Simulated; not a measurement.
## Molecular dynamics of Na2Zn2O3

Input:

```yaml
accuracy: low
crystal:
  lattice:
    - [6.218749, 0.0, 0.0]
    - [0.0, 6.218749, 0.0]
    - [0.0, 0.0, 9.436605]
  atoms:
    - { symbol: Na, position: [0.7467263, 0.5336986, 0.6468679] }
    - { symbol: Na, position: [0.9663014, 0.2467263, 0.3968679] }
    - { symbol: Na, position: [0.4663014, 0.2532737, 0.8531321] }
    - { symbol: Na, position: [0.2532737, 0.4663014, 0.1468679] }
    - { symbol: Na, position: [0.0336986, 0.7532737, 0.8968679] }
    - { symbol: Na, position: [0.7532737, 0.0336986, 0.1031321] }
    - { symbol: Na, position: [0.5336986, 0.7467263, 0.3531321] }
    - { symbol: Na, position: [0.2467263, 0.9663014, 0.6031321] }
    - { symbol: Zn, position: [0.255305, 0.4569144, 0.6142767] }
    - { symbol: Zn, position: [0.0430856, 0.755305, 0.3642767] }
    - { symbol: Zn, position: [0.4569144, 0.255305, 0.3857233] }
    - { symbol: Zn, position: [0.755305, 0.0430856, 0.6357233] }
    - { symbol: Zn, position: [0.244695, 0.9569144, 0.1357233] }
    - { symbol: Zn, position: [0.5430856, 0.744695, 0.8857233] }
    - { symbol: Zn, position: [0.9569144, 0.244695, 0.8642767] }
    - { symbol: Zn, position: [0.744695, 0.5430856, 0.1142767] }
    - { symbol: O, position: [0.3207177, 0.6792823, 0.75] }
    - { symbol: O, position: [0.2429748, 0.5134098, 0.4052943] }
    - { symbol: O, position: [0.4865902, 0.7570252, 0.0947057] }
    - { symbol: O, position: [0.7570252, 0.4865902, 0.9052943] }
    - { symbol: O, position: [0.6792823, 0.3207177, 0.25] }
    - { symbol: O, position: [0.9865902, 0.7429748, 0.1552943] }
    - { symbol: O, position: [0.8207177, 0.8207177, 0.5] }
    - { symbol: O, position: [0.5134098, 0.2429748, 0.5947057] }
    - { symbol: O, position: [0.0134098, 0.2570252, 0.6552943] }
    - { symbol: O, position: [0.2570252, 0.0134098, 0.3447057] }
    - { symbol: O, position: [0.7429748, 0.9865902, 0.8447057] }
    - { symbol: O, position: [0.1792823, 0.1792823, 0.0] }
basis:
  ecutwfc: 420.0
kpoints:
  mp_grid: { grid: [2, 2, 1] }
hamiltonian:
  xc: lda
scf:
  occupations: { method: fermi_dirac, width: 0.05 }
  lower_state_search: "off"
md:
  timestep: 1.5
  n_steps: 220
  ensemble: nvt_nose_hoover
  temperature: 900.0
  initial_velocities: maxwell_boltzmann
  seed: 201894
  nose_hoover: { tau: 100.0, chain_length: 3 }
```

Launched with:

```bash
$ dft run input.yaml --threads 2 --pin off --max-ram 5120MiB --backend cpu --events-out ev --progress --plain --runs-dir out
```

It starts from an unrelaxed structure (largest force component 0.31 eV/Å).

Output, in part (step lines):

```
md step     0: t =     0.00 fs  T =   900.0 K  F+E_penalty+E_count = -44376.08047668 eV  E_kin = 3.141018 eV  conserved = -44372.93945871 eV  (10 SCF iters)
md step     1: t =     1.50 fs  T =   898.7 K  F+E_penalty+E_count = -44376.07611179 eV  E_kin = 3.136638 eV  conserved = -44372.93947394 eV  (9 SCF iters)
md step     2: t =     3.00 fs  T =   887.5 K  F+E_penalty+E_count = -44376.03667924 eV  E_kin = 3.097280 eV  conserved = -44372.93940347 eV  (9 SCF iters)
md step     3: t =     4.50 fs  T =   866.5 K  F+E_penalty+E_count = -44375.96348761 eV  E_kin = 3.024272 eV  conserved = -44372.93924497 eV  (9 SCF iters)
md step     4: t =     6.00 fs  T =   836.8 K  F+E_penalty+E_count = -44375.85930477 eV  E_kin = 2.920411 eV  conserved = -44372.93899879 eV  (9 SCF iters)
md step     5: t =     7.50 fs  T =   799.4 K  F+E_penalty+E_count = -44375.72833319 eV  E_kin = 2.789933 eV  conserved = -44372.93866862 eV  (4 SCF iters)
md step     6: t =     9.00 fs  T =   756.0 K  F+E_penalty+E_count = -44375.57611020 eV  E_kin = 2.638406 eV  conserved = -44372.93826621 eV  (4 SCF iters)
md step     7: t =    10.50 fs  T =   708.5 K  F+E_penalty+E_count = -44375.40931251 eV  E_kin = 2.472523 eV  conserved = -44372.93781111 eV  (3 SCF iters)
[... lines left out ...]
md step   220: t =   330.00 fs  T =   779.0 K  F+E_penalty+E_count = -44372.77503962 eV  E_kin = 2.718651 eV  conserved = -44372.93516379 eV  (9 SCF iters)
```

The steps, from the saved trajectory:

```tsv
time (fs)	T (K)	potential energy less start (eV)	conserved less start (meV/atom)
0	900	0.000	0.00
10.5	708	0.671	0.06
21	435	1.639	0.13
31.5	412	1.738	0.06
42	364	1.948	0.09
52.5	348	2.056	0.09
63	384	2.001	0.08
73.5	426	1.944	0.08
84	449	1.967	0.09
94.5	471	1.994	0.10
105	524	1.903	0.10
115.5	577	1.814	0.09
126	586	1.866	0.11
136.5	584	1.952	0.10
147	544	2.171	0.11
157.5	543	2.250	0.13
168	626	2.048	0.11
178.5	707	1.868	0.11
189	763	1.788	0.10
199.5	746	1.968	0.14
210	765	2.014	0.09
220.5	627	2.604	0.12
231	557	2.943	0.17
241.5	726	2.465	0.11
252	809	2.308	0.13
262.5	800	2.475	0.13
273	706	2.926	0.20
283.5	835	2.591	0.13
294	899	2.505	0.11
304.5	830	2.865	0.18
315	867	2.849	0.14
325.5	804	3.176	0.17
```

All steps were run. The conserved energy stayed within 0.22 meV per atom of its start (net change 0.15 meV per atom), so the integration is sound. The mean temperature of the second half is 16 % below the set value. A run of 0.33 ps of so small a system gives no equilibrium averages. Limits of this set-up: coarse k mesh, low accuracy level.

Mean squared displacements from the first frame to the last, about the centre of mass: Na 0.13 Å², Zn 0.03 Å², O 0.08 Å².

Last frame:

```xyz
28
Lattice="6.2187 0.0000 0.0000 0.0000 6.2187 0.0000 0.0000 0.0000 9.4366" Properties=species:S:1:pos:R:3
Na 4.639 3.601 5.952
Na 6.028 1.697 3.857
Na 2.742 1.281 7.736
Na 1.459 2.770 1.688
Na 0.122 5.029 8.325
Na 4.740 0.092 1.444
Na 3.405 4.883 3.267
Na 1.661 6.158 5.907
Zn 1.550 2.819 5.985
Zn 0.353 4.605 3.512
Zn 2.796 1.571 3.825
Zn 4.812 0.275 5.748
Zn 1.495 6.031 1.396
Zn 3.392 4.640 8.423
Zn 5.961 1.408 8.043
Zn 4.585 3.412 0.867
O 2.329 4.403 6.987
O 1.447 3.050 3.730
O 2.844 4.679 0.928
O 4.818 2.935 8.518
O 3.965 1.993 2.292
O 5.854 4.590 1.609
O 5.127 5.235 4.472
O 3.210 1.672 5.631
O 0.248 1.553 6.106
O 1.595 -0.032 3.404
O 4.608 6.022 7.562
O 1.099 0.764 -0.167
```

Run time: 15 min on 2 threads of Arm Neoverse V2, on a shared host, peak memory 1 GiB.
